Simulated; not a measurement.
# C₃H₉FMoO₄: one molecule under many settings

How do the results and run time of C₃H₉FMoO₄ respond when the settings are drawn wide?

Method: the settings change from run to run; program: unnamed code, Gaussian basis.

## Step 1: The molecule

The structure was relaxed beforehand with PBE0-D4 in a triple-zeta def2 set. Mo takes a core potential in def2 sets; no spin-orbit term is included.

SMILES `C[O][Mo](=[O])([F])([O]C)[O]C`, 18 atoms, charge 0, spin multiplicity 1.

Atoms are counted from 1 here; the program's logs count them from 0.

Bond lengths: C1–O2 1.393 Å, C1–H10 1.095 Å, C1–H11 1.097 Å, C1–H12 1.093 Å, O2–Mo3 1.851 Å, Mo3–O4 1.662 Å, Mo3–F5 1.900 Å, Mo3–O6 1.856 Å, Mo3–O8 1.879 Å, O6–C7 1.396 Å, C7–H13 1.094 Å, C7–H14 1.094 Å, C7–H15 1.095 Å, O8–C9 1.398 Å, C9–H16 1.094 Å, C9–H17 1.093 Å, C9–H18 1.094 Å. Angles: O2–C1–H10 110.7°, O2–C1–H11 109.1°, O2–C1–H12 109.2°, H10–C1–H11 109.2°, H10–C1–H12 109.1°, H11–C1–H12 109.5°, C1–O2–Mo3 136.6°, O2–Mo3–O4 105.2°, O2–Mo3–F5 151.4°, O2–Mo3–O6 93.9°, O2–Mo3–O8 86.4°, O4–Mo3–F5 103.1°, O4–Mo3–O6 105.5°, O4–Mo3–O8 106.7°, F5–Mo3–O6 82.5°, F5–Mo3–O8 81.6°, O6–Mo3–O8 146.5°, Mo3–O6–C7 138.5° and more.

## Step 2: CAM-B3LYP/x2c-TZVPPall

Set apart from the defaults: coordinates scaled by 1.05, D4 dispersion, relativity set to scalar, high accuracy.

Contents of in.yaml:

```yaml
crystal:
  periodic: [false, false, false]
  atoms:
    - {symbol: C, position_ang: [1.730271, -2.156721, -0.607107]}
    - {symbol: O, position_ang: [0.669033, -1.347867, -1.207255]}
    - {symbol: Mo, position_ang: [-0.651295, -0.065574, -0.584364]}
    - {symbol: O, position_ang: [-2.124040, -0.483125, -1.422816]}
    - {symbol: F, position_ang: [-1.225858, 1.403994, 0.636783]}
    - {symbol: O, position_ang: [0.119231, 1.415811, -1.589840]}
    - {symbol: C, position_ang: [0.187819, 2.877545, -1.511692]}
    - {symbol: O, position_ang: [-0.656214, -1.080145, 1.107339]}
    - {symbol: C, position_ang: [-1.095481, -0.846278, 2.488020]}
    - {symbol: H, position_ang: [2.710842, -1.559893, -0.544595]}
    - {symbol: H, position_ang: [1.410805, -2.472034, 0.453864]}
    - {symbol: H, position_ang: [1.900761, -3.091321, -1.250217]}
    - {symbol: H, position_ang: [1.286038, 3.213358, -1.498535]}
    - {symbol: H, position_ang: [-0.334389, 3.332290, -2.427698]}
    - {symbol: H, position_ang: [-0.332751, 3.244019, -0.554677]}
    - {symbol: H, position_ang: [-0.240396, -1.100649, 3.211655]}
    - {symbol: H, position_ang: [-1.399195, 0.251101, 2.635076]}
    - {symbol: H, position_ang: [-1.994557, -1.522647, 2.720450]}
basis:
  gaussian: {orbitals: x2c-TZVPPall}
hamiltonian: {xc: {name: CAM-B3LYP}, dispersion: d4, pseudopotentials: {relativity: scalar}}
accuracy: high
```

Command:

```sh
$ dft run in.yaml --threads 4 --pin off --events-out ev --progress --plain --max-ram 46080MiB --backend cuda --devices 0, --max-vram 37GiB
```

What it wrote:

```text
Functional definition: CAM-B3LYP
  name "CAM-B3LYP"
  cite "Yanai, Tew & Handy, Chem. Phys. Lett. 393, 51 (2004) doi:10.1016/j.cplett.2004.06.011"
  cite "Iikura, Tsuneda, Yanai & Hirao, J. Chem. Phys. 115, 3540 (2001) doi:10.1063/1.1383587"
  cite "Becke, Phys. Rev. A 38, 3098 (1988) doi:10.1103/PhysRevA.38.3098"
  cite "Lee, Yang & Parr, Phys. Rev. B 37, 785 (1988) doi:10.1103/PhysRevB.37.785"
  cite "Vosko, Wilk & Nusair, Can. J. Phys. 58, 1200 (1980) doi:10.1139/p80-159"
  parameter alpha = 0.19
  parameter beta = 0.46
  parameter omega = 0.33/bohr
  parameter ac = 0.81
  # Exact exchange under (alpha + beta erf(omega r))/r, Becke's under what is left of 1/r.
  exchange = (1 - alpha - beta)*b88_x + beta*b88_x_sr(omega) + alpha*exact_x + beta*exact_x_lr(omega)
  correlation = (1 - ac)*vwn5_c + ac*lyp_c
8265 factors; integrals over basis functions are off by at most 1.6e-7 eV
951 factors; integrals over basis functions are off by at most 2.5e-9 eV
mean field evaluation 1: about -124321.2101 eV, gradient 1.2e2 eV
mean field evaluation 2: about -124070.0363 eV, gradient 4.1e2 eV
mean field evaluation 4: about -124341.7686 eV, gradient 5.9e1 eV
mean field evaluation 8: about -124347.3826 eV, gradient 5.2e-1 eV
mean field evaluation 16: about -124347.6131 eV, gradient 6.1e-3 eV
mean field evaluation 32: about -124347.6131 eV, gradient 6.6e-7 eV
mean field -124347.61313302 eV, -4569.6904967991 hartree, gradient 3.5e-8 eV, S^2 0.000000; 0 other end points of the search recorded, 0 dependent functions left out
reference -124347.61316352 eV, -4569.6904979200 hartree; 55, 55 occupied and 398, 398 virtual orbitals, 8265 factors
Total energy: -124347.97535578 eV, -4569.7038082398 hartree
Relativity: scalar
```

Run time: 16 s. Hardware: 1 × H100 (card shared with other runs) with 4 threads of AMD EPYC 7R13, shared host; peak host memory 2 GiB.

## Step 3: B3LYP/def2-TZVPD

Options: atoms shaken by 0.08 Å, D4 dispersion, high accuracy.

Contents of in.yaml:

```yaml
crystal:
  periodic: [false, false, false]
  atoms:
    - {symbol: C, position_ang: [1.811315, -2.021641, -0.665509]}
    - {symbol: O, position_ang: [0.718345, -1.273070, -1.177054]}
    - {symbol: Mo, position_ang: [-0.582023, -0.077013, -0.546952]}
    - {symbol: O, position_ang: [-2.049573, -0.493676, -1.351374]}
    - {symbol: F, position_ang: [-1.242392, 1.162231, 0.551447]}
    - {symbol: O, position_ang: [0.060825, 1.303439, -1.468993]}
    - {symbol: C, position_ang: [0.091800, 2.682155, -1.304738]}
    - {symbol: O, position_ang: [-0.643535, -1.008619, 1.058838]}
    - {symbol: C, position_ang: [-1.010417, -0.765779, 2.339993]}
    - {symbol: H, position_ang: [2.555624, -1.442690, -0.623238]}
    - {symbol: H, position_ang: [1.365148, -2.331911, 0.495896]}
    - {symbol: H, position_ang: [1.815345, -2.915055, -1.283327]}
    - {symbol: H, position_ang: [1.202733, 2.952306, -1.531858]}
    - {symbol: H, position_ang: [-0.374403, 3.180717, -2.267008]}
    - {symbol: H, position_ang: [-0.393020, 3.097617, -0.526143]}
    - {symbol: H, position_ang: [-0.152686, -1.058272, 2.986232]}
    - {symbol: H, position_ang: [-1.356699, 0.354883, 2.458711]}
    - {symbol: H, position_ang: [-1.900143, -1.490204, 2.471721]}
basis:
  gaussian: {orbitals: def2-TZVPD}
hamiltonian: {xc: {name: B3LYP}, dispersion: d4}
accuracy: high
```

The command is unchanged.

What it wrote (excerpt; [...] marks lines left out):

```text
Functional definition: B3LYP
  name "B3LYP"
  cite "Stephens, Devlin, Chabalowski & Frisch, J. Phys. Chem. 98, 11623 (1994) doi:10.1021/j100096a001"
  cite "Becke, Phys. Rev. A 38, 3098 (1988) doi:10.1103/PhysRevA.38.3098"
  cite "Lee, Yang & Parr, Phys. Rev. B 37, 785 (1988) doi:10.1103/PhysRevB.37.785"
  cite "Vosko, Wilk & Nusair, Can. J. Phys. 58, 1200 (1980) doi:10.1139/p80-159"
[...]
7368 factors; integrals over basis functions are off by at most 1.6e-7 eV
[...]
mean field -16027.88445407 eV, -589.0138895966 hartree, gradient 6.8e-8 eV, S^2 0.000000; 0 other end points of the search recorded, 0 dependent functions left out
reference -16027.88451626 eV, -589.0138918822 hartree; 41, 41 occupied and 391, 391 virtual orbitals, 7368 factors
Total energy: -16028.59148488 eV, -589.0398724997 hartree
```

It took 12 s on 1 × H100 (card shared with other runs) with 4 threads of AMD EPYC 7R13, shared host; peak host memory 1.8 GiB.

## Step 4: r2SCAN50/x2c-TZVPPall

Contents of in.yaml:

```yaml
crystal:
  periodic: [false, false, false]
  atoms:
    - {symbol: C, position_ang: [1.647877, -2.054020, -0.578198]}
    - {symbol: O, position_ang: [0.637174, -1.283682, -1.149766]}
    - {symbol: Mo, position_ang: [-0.620281, -0.062451, -0.556537]}
    - {symbol: O, position_ang: [-2.022895, -0.460119, -1.355063]}
    - {symbol: F, position_ang: [-1.167484, 1.337137, 0.606460]}
    - {symbol: O, position_ang: [0.113553, 1.348392, -1.514133]}
    - {symbol: C, position_ang: [0.178875, 2.740519, -1.439707]}
    - {symbol: O, position_ang: [-0.624966, -1.028710, 1.054608]}
    - {symbol: C, position_ang: [-1.043315, -0.805979, 2.369542]}
    - {symbol: H, position_ang: [2.581755, -1.485613, -0.518662]}
    - {symbol: H, position_ang: [1.343624, -2.354318, 0.432252]}
    - {symbol: H, position_ang: [1.810249, -2.944116, -1.190683]}
    - {symbol: H, position_ang: [1.224798, 3.060341, -1.427177]}
    - {symbol: H, position_ang: [-0.318465, 3.173609, -2.312093]}
    - {symbol: H, position_ang: [-0.316906, 3.089542, -0.528264]}
    - {symbol: H, position_ang: [-0.228948, -1.048237, 3.058719]}
    - {symbol: H, position_ang: [-1.332567, 0.239143, 2.509596]}
    - {symbol: H, position_ang: [-1.899578, -1.450140, 2.590905]}
basis:
  gaussian: {orbitals: x2c-TZVPPall}
hamiltonian: {xc: {name: r2SCAN50}}
```

Same command.

What it wrote (excerpt; [...] marks lines left out):

```text
Functional definition: r2SCAN50
  name "r2SCAN50"
  cite "Bursch, Neugebauer, Ehlert & Grimme, J. Chem. Phys. 156, 134105 (2022) doi:10.1063/5.0086040"
  cite "Furness, Kaplan, Ning, Perdew & Sun, J. Phys. Chem. Lett. 11, 8208 (2020) doi:10.1021/acs.jpclett.0c02405"
  cite "Furness, Kaplan, Ning, Perdew & Sun, J. Phys. Chem. Lett. 11, 9248 (2020) doi:10.1021/acs.jpclett.0c03077"
  parent r2scan
[...]
2754 factors; their error is unknown
[...]
mean field -124334.14718643 eV, -4569.1956323895 hartree, gradient 1.5e-5 eV, S^2 0.000000; 0 other end points of the search recorded, 0 dependent functions left out
reference -124334.14719975 eV, -4569.1956328789 hartree; 55, 55 occupied and 398, 398 virtual orbitals, 2754 factors
Total energy: -124334.14719975 eV, -4569.1956328789 hartree
Relativity: scalar
```

Wall time 6 s (1 × H100 (card shared with other runs) with 4 threads of AMD EPYC 7R13, shared host); peak host memory 1 GiB.

## Step 5: RPBE/def2-mTZVPP

Set apart from the defaults: a point charge of -1.00 e beside it, D3(BJ) dispersion.

Edit in.yaml of step 4 so:

```diff
@@ -22,3 +22,3 @@
 basis:
-  gaussian: {orbitals: x2c-TZVPPall}
-hamiltonian: {xc: {name: r2SCAN50}}
+  gaussian: {orbitals: def2-mTZVPP, point_charges: [{charge: -1.00, position_ang: [5.089, 0.786, 0.169]}]}
+hamiltonian: {xc: {name: RPBE}, dispersion: d3bj}
```

Command:

```sh
$ dft run in.yaml --threads 4 --pin off --events-out ev --progress --plain --max-ram 46080MiB --backend cpu
```

What it wrote:

```text
Functional definition: RPBE
  name "RPBE"
  cite "Hammer, Hansen & Nørskov, Phys. Rev. B 59, 7413 (1999) doi:10.1103/PhysRevB.59.7413"
  cite "Perdew, Burke & Ernzerhof, Phys. Rev. Lett. 77, 3865 (1996) doi:10.1103/PhysRevLett.77.3865"
  parameter kappa = 0.804
  parameter beta = 0.06672455060314922
  exchange = rpbe_x(kappa = kappa, mu = beta*pi^2/3)
  correlation = pbe_c(beta = beta)
2125 factors; their error is unknown
mean field evaluation 1: about -15998.3648 eV, gradient 1.3e2 eV
mean field evaluation 2: about -15678.4285 eV, gradient 3.9e2 eV
mean field evaluation 4: about -16008.7933 eV, gradient 1.1e2 eV
mean field evaluation 8: about -16029.8545 eV, gradient 5.7e0 eV
mean field evaluation 16: about -16029.8779 eV, gradient 8.7e-2 eV
mean field -16029.87794582 eV, -589.0871490675 hartree, gradient 8.1e-5 eV, S^2 0.000000; 0 other end points of the search recorded, 0 dependent functions left out
reference -16029.87802014 eV, -589.0871517986 hartree; 41, 41 occupied and 214, 214 virtual orbitals, 2125 factors
Total energy: -16032.18999221 eV, -589.1721152051 hartree
```

Run time: 4.7 s. Hardware: 4 threads of AMD EPYC 7R13, shared host.

## Step 6: B3LYP/def2-SVPD

This run has density fitting with def2-universal-jkfit, a grid of angular degree 47.

Edit in.yaml of step 5 so:

```diff
@@ -22,3 +22,4 @@
 basis:
-  gaussian: {orbitals: def2-mTZVPP, point_charges: [{charge: -1.00, position_ang: [5.089, 0.786, 0.169]}]}
-hamiltonian: {xc: {name: RPBE}, dispersion: d3bj}
+  gaussian: {orbitals: def2-SVPD, fitting: {mean_field: def2-universal-jkfit}, final_grid: {core_spheres: 20, valence_spheres: 16, degree: 47}}
+hamiltonian: {xc: {name: B3LYP}}
+output: {forces: true}
```

Command:

```sh
$ dft run in.yaml --threads 4 --pin off --events-out ev --progress --plain --max-ram 46080MiB --backend cuda --devices 0, --max-vram 37GiB
```

What it wrote (excerpt; [...] marks lines left out):

```text
Functional definition: B3LYP
  name "B3LYP"
  cite "Stephens, Devlin, Chabalowski & Frisch, J. Phys. Chem. 98, 11623 (1994) doi:10.1021/j100096a001"
  cite "Becke, Phys. Rev. A 38, 3098 (1988) doi:10.1103/PhysRevA.38.3098"
  cite "Lee, Yang & Parr, Phys. Rev. B 37, 785 (1988) doi:10.1103/PhysRevB.37.785"
  cite "Vosko, Wilk & Nusair, Can. J. Phys. 58, 1200 (1980) doi:10.1139/p80-159"
[...]
1027 factors; integrals over basis functions are off by at most 2.3e-1 eV
[...]
mean field -16013.74281308 eV, -588.4941938760 hartree, gradient 7.7e-5 eV, S^2 0.000000; 0 other end points of the search recorded, 0 dependent functions left out
[...]
reference -16013.74317515 eV, -588.4942071817 hartree; 41, 41 occupied and 240, 240 virtual orbitals, 1027 factors
Total energy: -16013.74317515 eV, -588.4942071817 hartree
[...]
Atom 8 at    -1.043315    -0.805979     2.369542 Å, force    -0.011492    -0.053209     0.117206 eV/Å
Atom 9 at     2.581755    -1.485613    -0.518662 Å, force     0.209842     0.123051     0.011233 eV/Å
Atom 10 at     1.343624    -2.354318     0.432252 Å, force    -0.052717    -0.070352     0.202812 eV/Å
Atom 11 at     1.810249    -2.944116    -1.190683 Å, force     0.044314    -0.214861    -0.129008 eV/Å
Atom 12 at     1.224798     3.060341    -1.427177 Å, force     0.236434     0.086392     0.007644 eV/Å
Atom 13 at    -0.318465     3.173609    -2.312093 Å, force    -0.114804     0.113219    -0.196972 eV/Å
Atom 14 at    -0.316906     3.089542    -0.528264 Å, force    -0.097610     0.080863     0.184848 eV/Å
Atom 15 at    -0.228948    -1.048237     3.058719 Å, force     0.177852    -0.048326     0.170349 eV/Å
Atom 16 at    -1.332567     0.239143     2.509596 Å, force    -0.060435     0.210370     0.038196 eV/Å
Atom 17 at    -1.899578    -1.450140     2.590905 Å, force    -0.196981    -0.141326     0.062849 eV/Å
Dipole moment:     0.631165     0.012636     0.327539 e Å
```

Run time: 3 s. Hardware: 1 × H100 (card shared with other runs) with 4 threads of AMD EPYC 7R13, shared host.

Largest force 0.940 eV/Å, dipole 3.42 D.

(Continued in part 2 of 2.)
